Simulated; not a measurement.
# C7H7F: one molecule under many settings, part 2 of 2

Gaussian basis; the settings change from run to run. Earlier steps stand in the parts before.

## (6) PBEsol/aug-cc-pVDZ

This run has D3(BJ) with three-body dispersion.

Input file in.yaml:

```yaml
crystal:
  periodic: [false, false, false]
  atoms:
    - {symbol: C, position_ang: [0.706643, -2.066741, 0.469171]}
    - {symbol: C, position_ang: [0.240183, -0.680866, 0.140506]}
    - {symbol: C, position_ang: [0.991810, 0.432939, 0.502920]}
    - {symbol: C, position_ang: [0.556483, 1.720514, 0.230360]}
    - {symbol: C, position_ang: [-0.650821, 1.886588, -0.417126]}
    - {symbol: F, position_ang: [-1.080243, 3.127175, -0.688778]}
    - {symbol: C, position_ang: [-1.425053, 0.809496, -0.797856]}
    - {symbol: C, position_ang: [-0.969228, -0.468607, -0.514664]}
    - {symbol: H, position_ang: [0.337745, -2.384205, 1.449514]}
    - {symbol: H, position_ang: [1.796323, -2.123408, 0.496882]}
    - {symbol: H, position_ang: [0.348203, -2.791369, -0.264227]}
    - {symbol: H, position_ang: [1.941649, 0.293352, 1.008500]}
    - {symbol: H, position_ang: [1.140759, 2.588863, 0.508666]}
    - {symbol: H, position_ang: [-2.364336, 0.977422, -1.310119]}
    - {symbol: H, position_ang: [-1.570115, -1.321120, -0.813759]}
basis:
  gaussian: {orbitals: aug-cc-pVDZ}
hamiltonian: {xc: {name: PBEsol}, dispersion: d3bjatm}
output: {forces: true}
```

Run with:

```sh
dft run in.yaml --threads 2 --pin off --events-out ev --progress --plain --max-ram 32768MiB --backend cpu
```

What it wrote, cut to the lines that bear on the results:

```text
Functional definition: PBEsol
  name "PBEsol"
  cite "Perdew et al., Phys. Rev. Lett. 100, 136406 (2008) doi:10.1103/PhysRevLett.100.136406"
  cite "Perdew, Burke & Ernzerhof, Phys. Rev. Lett. 77, 3865 (1996) doi:10.1103/PhysRevLett.77.3865"
  parent pbesol
[...]
2230 factors; their error is unknown
[...]
mean field -10039.30231280 eV, -368.9375551118 hartree, gradient 1.6e-5 eV, S^2 0.000000; 0 other end points of the search recorded, 0 dependent functions left out
[...]
reference -10039.30242268 eV, -368.9375591500 hartree; 29, 29 occupied and 218, 218 virtual orbitals, 2230 factors
Total energy: -10039.45421123 eV, -368.9431372762 hartree
Atom 0 at     0.706643    -2.066741     0.469171 Å, force    -0.114025     0.358530    -0.097707 eV/Å
Atom 1 at     0.240183    -0.680866     0.140506 Å, force     0.161789    -0.482997     0.115910 eV/Å
[...]
Atom 5 at    -1.080243     3.127175    -0.688778 Å, force    -0.255417     0.738289    -0.161945 eV/Å
Atom 6 at    -1.425053     0.809496    -0.797856 Å, force    -0.132492    -0.023600    -0.065473 eV/Å
Atom 7 at    -0.969228    -0.468607    -0.514664 Å, force    -0.039786    -0.072524    -0.026166 eV/Å
Atom 8 at     0.337745    -2.384205     1.449514 Å, force    -0.178527    -0.161761     0.481320 eV/Å
Atom 9 at     1.796323    -2.123408     0.496882 Å, force     0.550095    -0.029079     0.024453 eV/Å
Atom 10 at     0.348203    -2.791369    -0.264227 Å, force    -0.187968    -0.369536    -0.363456 eV/Å
Atom 11 at     1.941649     0.293352     1.008500 Å, force     0.534987    -0.076293     0.284918 eV/Å
Atom 12 at     1.140759     2.588863     0.508666 Å, force     0.333758     0.492528     0.158583 eV/Å
Atom 13 at    -2.364336     0.977422    -1.310119 Å, force    -0.534084     0.093552    -0.291753 eV/Å
Atom 14 at    -1.570115    -1.321120    -0.813759 Å, force    -0.340030    -0.478489    -0.169062 eV/Å
Dipole moment:     0.115954    -0.346070     0.082818 e Å
```

It took 7.5 s on 2 threads of AMD EPYC 7R13, shared host; peak memory 0.44 GiB.

Largest force 0.798 eV/Å, dipole 1.80 D.

## (7) PBE0-DH/6-31G

This run has multiplicity 3, atoms shaken by 0.15 Å.

Input file in.yaml:

```yaml
crystal:
  periodic: [false, false, false]
  atoms:
    - {symbol: C, position_ang: [0.639519, -2.065027, 0.297071]}
    - {symbol: C, position_ang: [0.177114, -0.528206, -0.015327]}
    - {symbol: C, position_ang: [1.409171, 0.609605, 0.759729]}
    - {symbol: C, position_ang: [0.533180, 1.811607, 0.488843]}
    - {symbol: C, position_ang: [-0.579913, 2.006531, -0.347945]}
    - {symbol: F, position_ang: [-1.008070, 3.245550, -0.646837]}
    - {symbol: C, position_ang: [-1.301846, 1.009066, -0.746862]}
    - {symbol: C, position_ang: [-1.002425, -0.573728, -0.704021]}
    - {symbol: H, position_ang: [0.180187, -2.436321, 1.539712]}
    - {symbol: H, position_ang: [1.729723, -2.351440, 0.684133]}
    - {symbol: H, position_ang: [0.412885, -2.798337, -0.432885]}
    - {symbol: H, position_ang: [1.772564, 0.434693, 0.988699]}
    - {symbol: H, position_ang: [1.002240, 2.240100, 0.386812]}
    - {symbol: H, position_ang: [-2.563573, 0.966755, -0.989444]}
    - {symbol: H, position_ang: [-1.487491, -1.250469, -1.006106]}
basis:
  gaussian: {orbitals: 6-31G}
magnetization: {spin_polarized: true, initial_magnetization: 2}
hamiltonian: {xc: {name: PBE0-DH}}
```

The command is unchanged.

What it wrote, cut to the lines that bear on the results:

```text
Functional definition: PBE0-DH
  name "PBE0-DH"
  cite "Brémond & Adamo, J. Chem. Phys. 135, 024106 (2011) doi:10.1063/1.3604569"
  cite "Perdew, Burke & Ernzerhof, Phys. Rev. Lett. 77, 3865 (1996) doi:10.1103/PhysRevLett.77.3865"
[...]
1188 factors; integrals over basis functions are off by at most 2.2e-4 eV
[...]
mean field -10015.96727667 eV, -368.0800083511 hartree, gradient 5.7e-6 eV, S^2 2.090558; 2 other end points of the search recorded, 0 dependent functions left out
8 core orbitals not correlated: weight in the atoms' cores, before any rotation towards them, 1.000 or more for the frozen orbitals, at most 0.000 for the correlated occupied ones
reference -10015.96729028 eV, -368.0800088513 hartree; 22, 20 occupied and 56, 58 virtual orbitals, 1188 factors
second order -24.41122315 eV of doubles, -0.00000000 eV of singles
Total energy: -10019.01869317 eV, -368.1921458393 hartree
```

It took 6 s on 2 threads of AMD EPYC 7R13, shared host; peak memory 0.33 GiB.

⟨S²⟩ 2.091.

## (8) revPBE0/cc-pVTZ

This run has high accuracy.

Input file in.yaml:

```yaml
crystal:
  periodic: [false, false, false]
  atoms:
    - {symbol: C, position_ang: [0.706643, -2.066741, 0.469171]}
    - {symbol: C, position_ang: [0.240183, -0.680866, 0.140506]}
    - {symbol: C, position_ang: [0.991810, 0.432939, 0.502920]}
    - {symbol: C, position_ang: [0.556483, 1.720514, 0.230360]}
    - {symbol: C, position_ang: [-0.650821, 1.886588, -0.417126]}
    - {symbol: F, position_ang: [-1.080243, 3.127175, -0.688778]}
    - {symbol: C, position_ang: [-1.425053, 0.809496, -0.797856]}
    - {symbol: C, position_ang: [-0.969228, -0.468607, -0.514664]}
    - {symbol: H, position_ang: [0.337745, -2.384205, 1.449514]}
    - {symbol: H, position_ang: [1.796323, -2.123408, 0.496882]}
    - {symbol: H, position_ang: [0.348203, -2.791369, -0.264227]}
    - {symbol: H, position_ang: [1.941649, 0.293352, 1.008500]}
    - {symbol: H, position_ang: [1.140759, 2.588863, 0.508666]}
    - {symbol: H, position_ang: [-2.364336, 0.977422, -1.310119]}
    - {symbol: H, position_ang: [-1.570115, -1.321120, -0.813759]}
basis:
  gaussian: {orbitals: cc-pVTZ}
hamiltonian: {xc: {name: revPBE0}}
accuracy: high
```

Run with:

```sh
dft run in.yaml --threads 2 --pin off --events-out ev --progress --plain --max-ram 32768MiB --backend cuda --devices 0, --max-vram 18GiB
```

What it wrote, cut to the lines that bear on the results:

```text
Functional definition: revPBE0
  name "revPBE0"
  cite "Zhang & Yang, Phys. Rev. Lett. 80, 890 (1998) doi:10.1103/PhysRevLett.80.890"
  cite "Adamo & Barone, J. Chem. Phys. 110, 6158 (1999) doi:10.1063/1.478522"
  cite "Perdew, Burke & Ernzerhof, Phys. Rev. Lett. 77, 3865 (1996) doi:10.1103/PhysRevLett.77.3865"
[...]
6140 factors; integrals over basis functions are off by at most 2.2e-8 eV
[...]
mean field -10089.01902519 eV, -370.7646105929 hartree, gradient 2.8e-8 eV, S^2 0.000000; 0 other end points of the search recorded, 0 dependent functions left out
reference -10089.01902913 eV, -370.7646107377 hartree; 29, 29 occupied and 309, 309 virtual orbitals, 6140 factors
Total energy: -10089.01902913 eV, -370.7646107377 hartree
```

It took 14 s on 1 × H100 (card shared with other runs) with 2 threads of AMD EPYC 7R13, shared host; peak host memory 1.5 GiB.

## (9) SPW92/6-31G

Options: high accuracy.

Edit in.yaml of step 8 so:

```diff
@@ -19,4 +19,4 @@
 basis:
-  gaussian: {orbitals: cc-pVTZ}
-hamiltonian: {xc: {name: revPBE0}}
+  gaussian: {orbitals: 6-31G}
+hamiltonian: {xc: {name: SPW92}}
 accuracy: high
```

Run with:

```sh
dft run in.yaml --threads 2 --pin off --events-out ev --progress --plain --max-ram 32768MiB --backend cpu
```

What it wrote:

```text
Functional definition: SPW92
  name "SPW92"
  cite "Dirac, Proc. Camb. Phil. Soc. 26, 376 (1930) doi:10.1017/S0305004100016108"
  cite "Slater, Phys. Rev. 81, 385 (1951) doi:10.1103/PhysRev.81.385"
  cite "Perdew & Wang, Phys. Rev. B 45, 13244 (1992) doi:10.1103/PhysRevB.45.13244"
  exchange = slater_x
  correlation = pw_c
2275 factors; integrals over basis functions are off by at most 4.2e-9 eV
mean field evaluation 1: about -9990.5006 eV, gradient 6.6e1 eV
mean field evaluation 2: about -9979.9187 eV, gradient 8.9e1 eV
mean field evaluation 4: about -10001.8495 eV, gradient 6.5e0 eV
mean field evaluation 8: about -10001.9309 eV, gradient 7.4e-1 eV
mean field evaluation 16: about -10001.9320 eV, gradient 7.9e-5 eV
mean field -10001.93204071 eV, -367.5642229432 hartree, gradient 6.2e-8 eV, S^2 0.000000; 0 other end points of the search recorded, 0 dependent functions left out
reference -10001.93204322 eV, -367.5642230355 hartree; 29, 29 occupied and 57, 57 virtual orbitals, 2275 factors
Total energy: -10001.93204322 eV, -367.5642230355 hartree
```

Run time: 2.8 s. Hardware: 2 threads of AMD EPYC 7R13, shared host; peak memory 0.29 GiB.

## (10) wPBEh/cc-pVTZ-DK

Options: atoms shaken by 0.03 Å, relativity set to none.

Input file in.yaml:

```yaml
crystal:
  periodic: [false, false, false]
  atoms:
    - {symbol: C, position_ang: [0.666664, -2.070398, 0.441434]}
    - {symbol: C, position_ang: [0.240648, -0.741414, 0.166154]}
    - {symbol: C, position_ang: [0.954644, 0.399507, 0.499748]}
    - {symbol: C, position_ang: [0.571844, 1.740784, 0.197144]}
    - {symbol: C, position_ang: [-0.622771, 1.892369, -0.380073]}
    - {symbol: F, position_ang: [-1.069740, 3.137021, -0.673498]}
    - {symbol: C, position_ang: [-1.399972, 0.804088, -0.753574]}
    - {symbol: C, position_ang: [-0.997753, -0.439700, -0.536021]}
    - {symbol: H, position_ang: [0.354481, -2.392245, 1.423483]}
    - {symbol: H, position_ang: [1.819815, -2.105235, 0.515799]}
    - {symbol: H, position_ang: [0.391371, -2.799143, -0.254663]}
    - {symbol: H, position_ang: [1.917641, 0.266047, 1.042940]}
    - {symbol: H, position_ang: [1.146108, 2.613336, 0.467868]}
    - {symbol: H, position_ang: [-2.332809, 1.008741, -1.345248]}
    - {symbol: H, position_ang: [-1.564513, -1.337191, -0.811474]}
basis:
  gaussian: {orbitals: cc-pVTZ-DK}
hamiltonian: {xc: {name: wPBEh}, pseudopotentials: {relativity: none}}
```

Run with:

```sh
dft run in.yaml --threads 2 --pin off --events-out ev --progress --plain --max-ram 32768MiB --backend cuda --devices 0, --max-vram 18GiB
```

What it wrote, cut to the lines that bear on the results:

```text
Functional definition: wPBEh
  name "wPBEh"
  cite "Heyd, Scuseria & Ernzerhof, J. Chem. Phys. 118, 8207 (2003) doi:10.1063/1.1564060"
  cite "Krukau, Vydrov, Izmaylov & Scuseria, J. Chem. Phys. 125, 224106 (2006) doi:10.1063/1.2404663"
  cite "Heyd & Scuseria, J. Chem. Phys. 120, 7274 (2004) doi:10.1063/1.1668634"
  cite "Ernzerhof & Perdew, J. Chem. Phys. 109, 3313 (1998) doi:10.1063/1.476928"
  cite "Perdew, Burke & Ernzerhof, Phys. Rev. Lett. 77, 3865 (1996) doi:10.1103/PhysRevLett.77.3865"
  parent pbe
[...]
1784 factors; their error is unknown
132 factors; integrals over basis functions are off by at most 2.8e-7 eV
[...]
mean field -10082.15768027 eV, -370.5124608181 hartree, gradient 6.3e-5 eV, S^2 0.000000; 0 other end points of the search recorded, 0 dependent functions left out
reference -10082.15771994 eV, -370.5124622758 hartree; 29, 29 occupied and 309, 309 virtual orbitals, 1784 factors
WARN: the results are in doubt because the basis set is contracted for relativity, which is off
Total energy: -10082.15771994 eV, -370.5124622758 hartree
In doubt: the basis set is contracted for relativity, which is off
```

Wall time 7 s (1 × H100 (card shared with other runs) with 2 threads of AMD EPYC 7R13, shared host); peak host memory 0.86 GiB.

## (11) All runs side by side

```csv
level,charge,multiplicity,geometry,functions,energy (eV),time
CAM-B3LYP/6-31++G**,0,1,relaxed,194,-10085.703,8 s
SVWN5/x2c-TZVPPall,0,1,relaxed,346,-10014.097,8.5 s
B2GP-PLYP/6-31G,0,3,shaken,86,-10064.989,28 s
PBE0/6-31++G**,0,1,shaken,194,-10073.069,6.5 s
PBEsol/aug-cc-pVDZ,0,1,relaxed,247,-10039.454,7.5 s
PBE0-DH/6-31G,0,3,shaken,86,-10019.019,6 s
revPBE0/cc-pVTZ,0,1,relaxed,338,-10089.019,14 s
SPW92/6-31G,0,1,relaxed,86,-10001.932,2.8 s
wPBEh/cc-pVTZ-DK,0,1,shaken,338,-10082.158,7 s
```

## (12) What came out

The summary covers parts 1 to 2.

| quantity | value |
| --- | --- |
| runs | 9 |
| quickest | SPW92/6-31G, 2.8 s |
| slowest | B2GP-PLYP/6-31G, 28 s |
| spread of total energies, same state and geometry | 87.1 eV |
| dipole, same state and geometry | 1.80 to 2.09 D |

In words: Run time spans a factor of 10, from SPW92/6-31G to B2GP-PLYP/6-31G. The jobs differ in tasks and options as well as level. The totals spread over 87 eV; they can't be compared across methods or bases. At the PBE0-D4/def2-TZVP geometry and in the same state, runs without warnings or point charges leave forces up to 0.80 eV/Å (PBEsol/aug-cc-pVDZ), against 19.1 eV/Å where the atoms were moved.
